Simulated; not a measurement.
# FH4InOSi: inputs that go wrong

3 inputs were typed for FH4InOSi. Each is run as it stands; the log then has to tell whether the result can be used.

Computed with an electronic-structure code, Gaussian basis. Level: the settings change from run to run.

## (1) The geometry

The geometry comes from an earlier relaxation with PBE0-D4 in a triple-zeta def2 set; it is a stationary point, not always the lowest conformer. In takes a core potential in def2 sets; no spin-orbit term is included.

8 atoms, charge 0, spin multiplicity 1.

Atoms are counted from 1 here; the program's logs count them from 0.

Bond lengths: O1–Si2 1.640 Å, O1–H5 0.972 Å, Si2–In3 2.562 Å, Si2–H6 1.487 Å, Si2–H7 1.487 Å, In3–F4 2.015 Å, In3–H8 1.707 Å. Angles: Si2–O1–H5 112.6°, O1–Si2–In3 98.9°, O1–Si2–H6 112.0°, O1–Si2–H7 112.0°, In3–Si2–H6 113.0°, In3–Si2–H7 113.0°, H6–Si2–H7 107.9°, Si2–In3–F4 88.6°, Si2–In3–H8 161.5°, F4–In3–H8 109.9°.

## (2) Try 1

File in.yaml:

```yaml
crystal:
  periodic: [false, false, false]
  atoms:
    - {symbol: O, position_ang: [-1.509782, 2.759667, -2.133021]}
    - {symbol: Si, position_ang: [1.186163, 2.249495, 0.209504]}
    - {symbol: In, position_ang: [0.339513, -3.206665, 1.338925]}
    - {symbol: F, position_ang: [-3.099328, -3.138975, -1.458817]}
    - {symbol: H, position_ang: [-2.656069, 0.985891, -2.467983]}
    - {symbol: H, position_ang: [0.896156, 4.160559, 2.849671]}
    - {symbol: H, position_ang: [4.109984, 2.834886, -1.137989]}
    - {symbol: H, position_ang: [0.733341, -6.644879, 2.799733]}
basis:
  gaussian: {orbitals: def2-mTZVPP}
hamiltonian: {xc: {name: HF}}
correlation: {method: ccsd_t, electrons: outside_noble_gas, diis_vectors: 1}
```

Run with:

```console
$ dft run in.yaml --threads 4 --pin off --events-out ev --progress --plain --max-ram 10444MiB
```

What it wrote:

```text
Functional definition: HF
  name "HF"
  cite "Fock, Z. Phys. 61, 126 (1930) doi:10.1007/BF01340294"
  parent pbe
  exchange = exact_x
  correlation = 0
1295 factors; integrals over basis functions are off by at most 7.8e-4 eV
mean field evaluation 1: about -17764.6751 eV, gradient 8.0e1 eV
mean field evaluation 2: about -17764.6770 eV, gradient 8.0e1 eV
mean field evaluation 4: about -17778.0676 eV, gradient 3.6e1 eV
mean field evaluation 8: about -17781.0690 eV, gradient 9.3e0 eV
mean field evaluation 16: about -17787.7582 eV, gradient 4.9e0 eV
mean field evaluation 32: about -17778.0659 eV, gradient 2.8e1 eV
mean field evaluation 64: about -17782.9380 eV, gradient 1.4e1 eV
mean field evaluation 96: about -17788.0119 eV, gradient 1.2e0 eV
mean field evaluation 128: about -17788.1105 eV, gradient 1.6e-1 eV
mean field evaluation 160: about -17788.0446 eV, gradient 1.1e0 eV
mean field evaluation 192: about -17775.9468 eV, gradient 4.6e1 eV
mean field evaluation 224: about -17782.3703 eV, gradient 1.6e1 eV
mean field evaluation 256: about -17788.1132 eV, gradient 4.7e-1 eV
mean field evaluation 288: about -17786.0043 eV, gradient 5.7e0 eV
mean field evaluation 320: about -17788.0262 eV, gradient 1.3e0 eV
mean field evaluation 352: about -17788.0796 eV, gradient 2.5e-4 eV
mean field evaluation 384: about -17779.9342 eV, gradient 6.6e0 eV
mean field evaluation 416: about -17781.0356 eV, gradient 2.1e1 eV
mean field evaluation 448: about -17782.0027 eV, gradient 1.3e0 eV
mean field evaluation 480: about -17783.5941 eV, gradient 5.8e0 eV
mean field evaluation 512: about -17780.4592 eV, gradient 3.2e0 eV
mean field evaluation 544: about -17784.4720 eV, gradient 1.2e1 eV
mean field evaluation 576: about -17785.5258 eV, gradient 4.5e0 eV
mean field evaluation 608: about -17778.4088 eV, gradient 7.8e0 eV
mean field evaluation 640: about -17786.6043 eV, gradient 5.2e0 eV
mean field evaluation 672: about -17786.8766 eV, gradient 9.2e-2 eV
mean field -17788.11548333 eV, -653.7011867945 hartree, gradient 3.2e-6 eV, S^2 0.000000; 14 other end points of the search recorded, 0 dependent functions left out; unrestricted orbitals would lower it
mean field evaluation 704: about -17802.1715 eV, gradient 1.7e-4 eV
mean field evaluation 736: about -17788.1132 eV, gradient 1.8e-1 eV
mean field evaluation 768: about -17802.1715 eV, gradient 6.0e-4 eV
mean field evaluation 800: about -17802.9971 eV, gradient 6.3e-1 eV
mean field evaluation 832: about -17803.1453 eV, gradient 1.2e-3 eV
mean field evaluation 864: about -17778.3505 eV, gradient 2.4e1 eV
mean field evaluation 896: about -17799.9531 eV, gradient 3.1e1 eV
mean field evaluation 928: about -17801.2682 eV, gradient 7.9e0 eV
mean field evaluation 960: about -17803.0845 eV, gradient 6.3e-1 eV
mean field evaluation 992: about -17803.7992 eV, gradient 3.6e0 eV
mean field evaluation 1024: about -17802.7187 eV, gradient 5.7e-1 eV
mean field evaluation 1056: about -17803.9219 eV, gradient 3.0e-1 eV
mean field evaluation 1088: about -17803.9703 eV, gradient 9.5e-2 eV
mean field evaluation 1120: about -17803.9787 eV, gradient 8.2e-2 eV
mean field evaluation 1152: about -17803.9669 eV, gradient 1.5e-1 eV
mean field evaluation 1184: about -17795.0092 eV, gradient 3.4e1 eV
mean field evaluation 1216: about -17800.1534 eV, gradient 5.6e0 eV
mean field evaluation 1248: about -17802.5088 eV, gradient 1.2e-1 eV
mean field evaluation 1280: about -17800.9841 eV, gradient 1.6e1 eV
mean field evaluation 1312: about -17801.0496 eV, gradient 8.8e0 eV
mean field evaluation 1344: about -17803.9792 eV, gradient 1.1e-2 eV
mean field evaluation 1376: about -17803.8429 eV, gradient 3.8e-1 eV
mean field evaluation 1408: about -17803.5982 eV, gradient 2.9e-1 eV
mean field evaluation 1440: about -17803.3645 eV, gradient 1.7e0 eV
mean field evaluation 1472: about -17803.8591 eV, gradient 5.2e-1 eV
mean field evaluation 1504: about -17803.9121 eV, gradient 4.0e-1 eV
mean field evaluation 1536: about -17803.9792 eV, gradient 1.1e-2 eV
mean field evaluation 1568: about -17786.6090 eV, gradient 4.1e0 eV
determinant -17788.11548333 eV, -653.7011867945 hartree, with singles and doubles -17809.85961834 eV, -654.5002690176 hartree
determinant -17788.07956307 eV, -653.6998667495 hartree, with singles and doubles -17809.81247400 eV, -654.4985364951 hartree
determinant -17788.04109483 eV, -653.6984530678 hartree, with singles and doubles -17809.69387824 eV, -654.4941781812 hartree
determinant -17788.03816630 eV, -653.6983454460 hartree, with singles and doubles -17809.61405487 eV, -654.4912447266 hartree
determinant -17784.63360707 eV, -653.5732302024 hartree, with no singles and doubles
```

It took 1.8 min on 4 threads of Intel Xeon Platinum 8488C, shared host.

Diagnosis: Time ran out. The geometry is stretched to more than twice its size. The shortest distance is 2.14 Å (O1–H5), against 0.97 Å in the relaxed molecule. Fix: use the relaxed coordinates.

## (3) Try 2

File in.yaml:

```yaml
crystal:
  periodic: [false, false, false]
  atoms:
    - {symbol: O, position_ang: [-0.686264, 1.254394, -0.969555]}
    - {symbol: Si, position_ang: [0.539165, 1.022498, 0.095229]}
    - {symbol: In, position_ang: [0.154324, -1.457575, 0.608602]}
    - {symbol: F, position_ang: [-1.408785, -1.426807, -0.663099]}
    - {symbol: H, position_ang: [-1.207304, 0.448132, -1.121811]}
    - {symbol: H, position_ang: [0.407344, 1.891163, 1.295305]}
    - {symbol: H, position_ang: [1.868174, 1.288584, -0.517268]}
    - {symbol: H, position_ang: [0.333337, -3.020400, 1.272606]}
basis:
  gaussian: {orbitals: def2-TZVPD}
magnetization: {spin_polarized: true, initial_magnetization: 1}
hamiltonian: {xc: {name: HSE06}, dispersion: d3bj}
output: {forces: true}
```

Same command.

What it wrote:

```text
Error: a molecule whose nuclei and cores have a total charge of 56 cannot have a net charge of 0 together with 1 unpaired electrons
```

Run time: 0.05 s. Hardware: 4 threads of Intel Xeon Platinum 8488C, shared host.

**Diagnosis.** The program refused the input. The number of unpaired electrons doesn't fit the electron count. Fix: make charge and initial_magnetization agree: an even electron count takes an even number of unpaired electrons.

## (4) Try 3

File in.yaml:

```yaml
crystal:
  periodic: [false, false, false]
  atoms:
    - {symbol: O, position_ang: [-0.694265, 1.209594, -0.996955]}
    - {symbol: Si, position_ang: [0.551536, 1.025591, 0.075694]}
    - {symbol: In, position_ang: [0.153827, -1.476269, 0.584132]}
    - {symbol: F, position_ang: [-1.397192, -1.401109, -0.728014]}
    - {symbol: H, position_ang: [-1.269357, 0.447183, -1.158730]}
    - {symbol: H, position_ang: [0.392239, 1.876621, 1.296302]}
    - {symbol: H, position_ang: [1.840217, 1.309526, -0.497072]}
    - {symbol: H, position_ang: [0.385034, -3.019823, 1.263750]}
basis:
  gaussian: {orbitals: def2-mTZVPP}
hamiltonian: {xc: {name: PBE0}, dispersion: d2}
```

The command is unchanged.

What it wrote:

```text
Error: YAML parse error: error: line 14 column 45: hamiltonian.dispersion: `d2` is not `none`, `rvv10`, `d3bj`, `d3bjatm`, `d4` or a map `{method: …, s8: …, a1: …, a2_bohr: …}` (numbers without units, a2 in bohr) or `{method: …, functional: …}`
  --> <input>:14:45
   |
12 | basis:
13 |   gaussian: {orbitals: def2-mTZVPP}
14 | hamiltonian: {xc: {name: PBE0}, dispersion: d2}
   |                                             ^ hamiltonian.dispersion: `d2` is not `none`, `rvv10`, `d3bj`, `d3bjatm`, `d4` or a map `{method: …, s8: …, a1: …, a2_bohr: …}` (numbers without units, a2 in bohr) or `{method: …, functional: …}`
```

Run time: 0.05 s. Hardware: 4 threads of Intel Xeon Platinum 8488C, shared host.

**Diagnosis.** The program refused the input. d2 isn't among the dispersion terms that the program offers. Fix: name d3bj, d3bjatm, d4 or rvv10, or leave the key out.

## (5) How the tries ended

| try | level | ended | cause | time |
| --- | --- | --- | --- | --- |
| 1 | CCSD(T)/def2-mTZVPP | timeout | the geometry is stretched to more than twice its size | 1.8 min |
| 2 | HSE06/def2-TZVPD | refused | the number of unpaired electrons doesn't fit the electron count | 0.05 s |
| 3 | PBE0/def2-mTZVPP | refused | d2 isn't among the dispersion terms that the program offers | 0.05 s |

In words: 1 timeout, 2 refused. A refusal costs next to no computing time.
